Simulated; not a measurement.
# TiHO+ (triplet): one geometry, many settings, part 2 of 2

Gaussian basis; the settings change from run to run. Earlier steps stand in the parts before.

### 5 CCSDT/def2-SVP

The input, in.yaml:

```yaml
crystal:
  periodic: [false, false, false]
  atoms:
    - {symbol: Ti, position_ang: [0.000000, 0.000000, 1.470824]}
    - {symbol: O, position_ang: [0.000000, 0.000000, -0.253684]}
    - {symbol: H, position_ang: [0.000000, 0.000000, -1.217140]}
basis:
  gaussian: {orbitals: def2-SVP}
total_charge: 1
magnetization: {spin_polarized: false, initial_magnetization: 2}
hamiltonian: {xc: {name: PBE}}
correlation: {method: ccsdt, electrons: outside_noble_gas, diis_vectors: 4}
```

Run with:

```sh
> dft run in.yaml --threads 1 --pin off --events-out ev --progress --plain --max-ram 2393MiB
```

Standard output:

```text
Functional definition: PBE
  name "PBE"
  cite "Perdew, Burke & Ernzerhof, Phys. Rev. Lett. 77, 3865 (1996) doi:10.1103/PhysRevLett.77.3865"
  parent pbe
  parameter kappa = 0.804
  parameter beta = 0.06672455060314922
  exchange = pbe_x(kappa = kappa, mu = beta*pi^2/3)
  correlation = pbe_c(beta = beta)
906 factors; integrals over basis functions are off by at most 2.3e-7 eV
mean field evaluation 1: about -25131.7123 eV, gradient 1.1e2 eV
mean field evaluation 2: about -25131.7062 eV, gradient 1.1e2 eV
mean field evaluation 4: about -25112.3742 eV, gradient 9.0e1 eV
mean field evaluation 8: about -25158.0535 eV, gradient 7.7e0 eV
mean field evaluation 16: about -25158.1535 eV, gradient 2.8e0 eV
mean field evaluation 32: about -25156.4302 eV, gradient 1.5e0 eV
mean field evaluation 64: about -25158.1763 eV, gradient 2.0e-6 eV
mean field evaluation 96: about -25157.5861 eV, gradient 4.9e-1 eV
mean field evaluation 128: about -25158.1773 eV, gradient 9.6e-3 eV
mean field evaluation 160: about -25156.1073 eV, gradient 8.4e0 eV
mean field evaluation 192: about -25156.4661 eV, gradient 3.7e-1 eV
mean field -25158.17750967 eV, -924.5459706551 hartree, gradient 1.3e-6 eV, S^2 2.000000; 11 other end points of the search recorded, 0 dependent functions left out
mean field evaluation 224: about -25129.7958 eV, gradient 3.1e-1 eV
mean field evaluation 256: about -25129.7347 eV, gradient 3.3e-1 eV
mean field evaluation 288: about -25122.5592 eV, gradient 2.7e1 eV
mean field evaluation 320: about -25124.7682 eV, gradient 1.7e0 eV
10 core orbitals not correlated: weight in the atoms' cores, before any rotation towards them, 0.975 or more for the frozen orbitals, at most 0.020 for the correlated occupied ones
reference -25128.18750095 eV, -923.4438581627 hartree; 6, 4 occupied and 34, 36 virtual orbitals, 906 factors
second order -7.69938772 eV of doubles, -1.11317954 eV of singles
cycle   1  -6.80846973 eV  change     1.8e0 eV  update   2.4e-1
cycle   2  -7.92534083 eV  change    -1.1e0 eV  update   2.5e-1
cycle   3  -8.06665176 eV  change   -1.4e-1 eV  update   2.5e-2
cycle   4  -8.14238721 eV  change   -7.6e-2 eV  update   1.8e-2
cycle   5  -8.13142541 eV  change    1.1e-2 eV  update   1.0e-2
cycle   6  -8.13300636 eV  change   -1.6e-3 eV  update   7.1e-3
cycle   7  -8.13508257 eV  change   -2.1e-3 eV  update   5.5e-3
cycle   8  -8.12899745 eV  change    6.1e-3 eV  update   3.2e-3
cycle   9  -8.13067362 eV  change   -1.7e-3 eV  update   2.2e-3
cycle  10  -8.13367891 eV  change   -3.0e-3 eV  update   2.2e-3
cycle  11  -8.13308849 eV  change    5.9e-4 eV  update   1.5e-3
cycle  12  -8.13175662 eV  change    1.3e-3 eV  update   1.3e-3
cycle  13  -8.13496936 eV  change   -3.2e-3 eV  update   1.2e-3
cycle  14  -8.13571147 eV  change   -7.4e-4 eV  update   8.5e-4
cycle  15  -8.13502476 eV  change    6.9e-4 eV  update   7.3e-4
cycle  16  -8.13548923 eV  change   -4.6e-4 eV  update   4.5e-4
cycle  17  -8.13585498 eV  change   -3.7e-4 eV  update   2.7e-4
cycle  18  -8.13554392 eV  change    3.1e-4 eV  update   2.5e-4
cycle  19  -8.13554451 eV  change   -5.9e-7 eV  update   1.7e-4
cycle  20  -8.13563074 eV  change   -8.6e-5 eV  update   1.6e-4
cycle  21  -8.13555312 eV  change    7.8e-5 eV  update   1.4e-4
cycle  22  -8.13548880 eV  change    6.4e-5 eV  update   1.4e-4
cycle  23  -8.13555059 eV  change   -6.2e-5 eV  update   1.4e-4
cycle  24  -8.13553726 eV  change    1.3e-5 eV  update   1.4e-4
cycle  25  -8.13547434 eV  change    6.3e-5 eV  update   1.3e-4
cycle  26  -8.13555183 eV  change   -7.7e-5 eV  update   1.3e-4
cycle  27  -8.13556112 eV  change   -9.3e-6 eV  update   1.2e-4
cycle  28  -8.13546514 eV  change    9.6e-5 eV  update   1.2e-4
cycle  29  -8.13551882 eV  change   -5.4e-5 eV  update   1.1e-4
cycle  30  -8.13557331 eV  change   -5.4e-5 eV  update   1.1e-4
cycle  31  -8.13551688 eV  change    5.6e-5 eV  update   1.0e-4
cycle  32  -8.13554870 eV  change   -3.2e-5 eV  update   9.9e-5
cycle  33  -8.13563014 eV  change   -8.1e-5 eV  update   9.0e-5
cycle  34  -8.13563440 eV  change   -4.3e-6 eV  update   8.9e-5
cycle  35  -8.13564108 eV  change   -6.7e-6 eV  update   7.2e-5
cycle  36  -8.13581020 eV  change   -1.7e-4 eV  update   6.9e-5
cycle  37  -8.13579479 eV  change    1.5e-5 eV  update   5.9e-5
cycle  38  -8.13581167 eV  change   -1.7e-5 eV  update   5.0e-5
cycle  39  -8.13587301 eV  change   -6.1e-5 eV  update   4.1e-5
cycle  40  -8.13589465 eV  change   -2.2e-5 eV  update   3.4e-5
cycle  41  -8.13584410 eV  change    5.1e-5 eV  update   2.9e-5
cycle  42  -8.13588352 eV  change   -3.9e-5 eV  update   2.6e-5
cycle  43  -8.13588092 eV  change    2.6e-6 eV  update   2.3e-5
cycle  44  -8.13587025 eV  change    1.1e-5 eV  update   2.1e-5
cycle  45  -8.13588424 eV  change   -1.4e-5 eV  update   1.9e-5
cycle  46  -8.13588295 eV  change    1.3e-6 eV  update   1.7e-5
cycle  47  -8.13584864 eV  change    3.4e-5 eV  update   1.4e-5
cycle  48  -8.13586871 eV  change   -2.0e-5 eV  update   1.2e-5
cycle  49  -8.13586587 eV  change    2.8e-6 eV  update   1.0e-5
cycle  50  -8.13585358 eV  change    1.2e-5 eV  update   8.0e-6
cycle  51  -8.13585270 eV  change    8.8e-7 eV  update   5.0e-6
cycle  52  -8.13585372 eV  change   -1.0e-6 eV  update   3.4e-6
cycle  53  -8.13584617 eV  change    7.6e-6 eV  update   2.8e-6
cycle  54  -8.13585035 eV  change   -4.2e-6 eV  update   1.8e-6
cycle  55  -8.13585010 eV  change    2.5e-7 eV  update   1.4e-6
cycle  56  -8.13584795 eV  change    2.1e-6 eV  update   1.2e-6
cycle  57  -8.13584726 eV  change    7.0e-7 eV  update   8.8e-7
cycle  58  -8.13584765 eV  change   -3.9e-7 eV  update   6.4e-7
Total energy: -25136.32334860 eV, -923.7428450491 hartree
```

Wall time 53 s (1 thread of Arm Neoverse V2, shared host).

From the report: correlation -8.1358 eV; T1 0.043; largest double amplitude 0.05. The orbitals are Kohn-Sham ones, so correlation energy and T1 don't compare with those on Hartree-Fock orbitals.

### 6 CISD/def2-SVP

Edit in.yaml of step 5 so:

```diff
@@ -10,3 +10,4 @@
 magnetization: {spin_polarized: false, initial_magnetization: 2}
-hamiltonian: {xc: {name: PBE}}
-correlation: {method: ccsdt, electrons: outside_noble_gas, diis_vectors: 4}
+hamiltonian: {pseudopotentials: {relativity: scalar}}
+correlation: {active_space: {ras: {orbitals: [14, 2, 34], electrons: 30, max_holes: 2, max_particles: 2}, fixed_orbitals: true}}
+output: {forces: true}
```

Launched as before.

Standard output:

```text
Functional definition: HF
  name "HF"
  cite "Fock, Z. Phys. 61, 126 (1930) doi:10.1007/BF01340294"
  parent pbe
  exchange = exact_x
  correlation = 0
531 factors; integrals over basis functions are off by at most 1.4e-3 eV
mean field evaluation 1: about -25218.5931 eV, gradient 7.6e1 eV
mean field evaluation 2: about -25218.6589 eV, gradient 7.5e1 eV
mean field evaluation 4: about -25229.8582 eV, gradient 1.6e1 eV
mean field evaluation 8: about -25231.3379 eV, gradient 1.3e0 eV
mean field evaluation 16: about -25231.4340 eV, gradient 1.8e-2 eV
mean field evaluation 32: about -25231.4340 eV, gradient 1.7e-4 eV
mean field evaluation 64: about -25231.4340 eV, gradient 2.8e-6 eV
mean field evaluation 96: about -25231.3654 eV, gradient 2.2e-3 eV
mean field evaluation 128: about -25220.0410 eV, gradient 3.1e1 eV
mean field evaluation 160: about -25231.5099 eV, gradient 2.0e-1 eV
mean field evaluation 192: about -25231.4827 eV, gradient 1.2e0 eV
mean field evaluation 224: about -25221.2283 eV, gradient 3.6e1 eV
mean field evaluation 256: about -25225.3708 eV, gradient 7.2e0 eV
mean field evaluation 288: about -25231.4340 eV, gradient 6.1e-3 eV
mean field -25231.51108976 eV, -927.2409300161 hartree, gradient 3.5e-6 eV, S^2 2.000000; 18 other end points of the search recorded, 0 dependent functions left out
reference -25231.51108976 eV, -927.2409300161 hartree; 16, 14 occupied and 34, 36 virtual orbitals, 531 factors
state -25241.39335714 eV, -927.6040966440 hartree
the calculation of the forces begins
Total energy: -25241.39335714 eV, -927.6040966440 hartree
Relativity: scalar
Atom 0 at     0.000000     0.000000     1.470824 Å, force     0.000000    -0.000000     1.587012 eV/Å
Atom 1 at     0.000000     0.000000    -0.253684 Å, force     0.000000    -0.000000    -2.006333 eV/Å
Atom 2 at     0.000000     0.000000    -1.217140 Å, force    -0.000000     0.000000     0.419321 eV/Å
Dipole moment:     0.000000    -0.000000     0.941493 e Å
```

It took 4.7 min on 1 thread of Arm Neoverse V2, shared host; peak memory 0.73 GiB.

From the report: 950,366 determinants.

### 7 All runs side by side

 † marks a result that the program doubts.

```
                                          level         correlated  functions  energy (eV)     time
                                    HF/def2-SVP                            50  -25129.7282    3.5 s
                             CCSD on UHF/STO-3G  outside noble gas         24  -24874.1146      2 s
CCSD on ROHF/def2-SVP (beside a point charge) †                all         50  -25144.0102     24 s
               CCSDT/def2-SVP (on PBE orbitals)  outside noble gas         50  -25136.3233     53 s
                 CISD/def2-SVP (relativity set)                all         50  -25241.3934  4.7 min
```

### 8 Results

This closing draws on all 2 parts.

```
quantity                                    value
    runs                                        5
quickest                  CCSD on UHF/STO-3G, 2 s
 slowest  CISD/def2-SVP (relativity set), 4.7 min
```

Total energies in different bases, with other cores or another treatment of relativity can't be set against each other. CISD/def2-SVP (relativity set) took 143 times as long as CCSD on UHF/STO-3G; the jobs differ in more than the method.
